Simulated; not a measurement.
# SnMo: from a guess to a relaxed structure, part 3 of 3

The task: take a trial cell of SnMo to zero force and stress.

DFT PBE, scalar-relativistic, plane waves, PAW. Earlier steps stand in the parts before.

### 5 A run with other settings

input.yaml reads:

```yaml
crystal:
  lattice:
    - [0.0, 1.47273876, 1.47273876]
    - [1.47273876, 0.0, 1.47273876]
    - [1.47273876, 1.47273876, 0.0]
  atoms:
    - { symbol: Sn, position: [0.5, 0.5, 0.5] }
    - { symbol: Mo, position: [0.0, 0.0, 0.0], spin: 1.34 }
basis:
  ecutwfc: 420
kpoints:
  mp_grid: { grid: [18, 18, 18] }
hamiltonian:
  xc: pbe
scf:
  occupations: { method: gaussian, width: 0.1 }
  max_iter: 75
output:
  forces: true
  eigenvalues: true
  stress: true
magnetization:
  spin_polarized: true
```

Started as:

```bash
dft run input.yaml --threads 1 --pin off --max-ram 2560MiB --backend cpu --events-out ev --progress --plain --runs-dir out
```

Standard output, cut to the lines that bear on the results:

```text
Warning: RAYON_NUM_THREADS=1 ignored (pool sized by the plan → 1); use --threads N
[...]
Pseudopotentials: kind: paw
Pseudopotential: Sn, paw, valence charge 14, recommended cutoff 420 eV (normal), Sn.paw
Pseudopotential: Mo, paw, valence charge 14, recommended cutoff 420 eV (normal), Mo.paw
Functional definition: PBE
[...]
Crystal: 2 atoms, lattice volume = 6.389 Å³
Basis set: ecut = 420 eV, 137 PW (Γ), exchange–correlation on 30×30×30 points (8 copies of the dense FFT grid, shifted against one another)
[...]
WARN: the starting moments were not kept: the SCF closed with an absolute magnetisation of 1.2e-7 μB, where they sum to 1.34 μB in size (1 site). That is at most 0.1 of that sum. Measured as dr2_m measures the in/out step, that magnetisation stands 9.2e-15 eV from none, at or under the [...]
Fermi energy:    103.507168 eV
[...]
--- Forces (eV/Å), atoms counted from 1 ---
  atom   1  Sn     0.00000000    -0.00000000     0.00000000
  atom   2  Mo    -0.00000000     0.00000000    -0.00000000
[...]
--- Stress (GPa, compression-positive) ---
    13379.123553      -0.000000      -0.000000
       -0.000000   13379.123553       0.000000
       -0.000000       0.000000   13379.123553
  P = ⅓ Tr σ = 13379.1236 GPa (133791.236 kbar)
--- Band table (eV; the first three rows and the last of 390) ---
  k-point 0 ↑: bands = ["21.0780", "54.7026", "54.7026", "54.7026", "56.5775", "56.5775", "57.7306", "57.7306", "57.7306", "83.9660", "91.3458", "99.4779", "99.4779", "99.4779", "112.8627", "112.8627", "119.6880", "119.6880", "119.6880"]
[...]
```

It took 14 s on 1 thread of Arm Neoverse V1, shared host; peak memory 0.33 GiB.

### 6 Can this result be trusted?

The program finished normally, with warnings (seeded moment not kept). It gives a pressure of 13379 GPa, far from the sound run.

The structure is shrunk by the factor 0.529 between bohr and ångström. The shortest distance in the input is 1.47 Å, between atoms 1 (Sn) and 2 (Mo).

Remedy: give the lengths in the unit that the input reads.

| run | ending | energy change | pressure (GPa) | gap (eV) | abs. moment (μB) | force (eV/Å) | cycles | time |
| --- | --- | --- | --- | --- | --- | --- | --- | --- |
| step 4 | converged | 0 | 0.0 | 0.00 | 1.87 | 0.00 | - | 88 s |
| altered | converged | +137.35 eV/atom | 13379.1 | 0.00 | 0.00 | 0.00 | 10 | 14 s |

Changing the structure moves the energy by +137.35 eV/atom, and the pressure goes from 0.0 to 13379.1 GPa and the absolute moment goes from 1.87 to 0.00 μB.

### 7 Results

This closing draws on all 3 parts.

| quantity | value |
| --- | --- |
| symmetry at the end (tolerance 0.05 Å) | space group Fm-3m (No. 225) |
| conventional cell | a = 5.566 Å, b = 5.566 Å, c = 5.566 Å, α = 90.00°, β = 90.00°, γ = 90.00° |
| volume | 21.56 Å³/atom |
| energy over the elements, grey Sn | +0.88 eV/atom |
| gap on the mesh | none (metal) |
| total moment | 1.73 μB/cell |

What this shows: The space group Fm-3m (No. 225) is kept, at nearly the size of the first guess. With a positive formation energy it can't be a ground state. No finished test with a distortion of lower symmetry is shown, so the end may be a saddle point. Other magnetic orders were not searched.
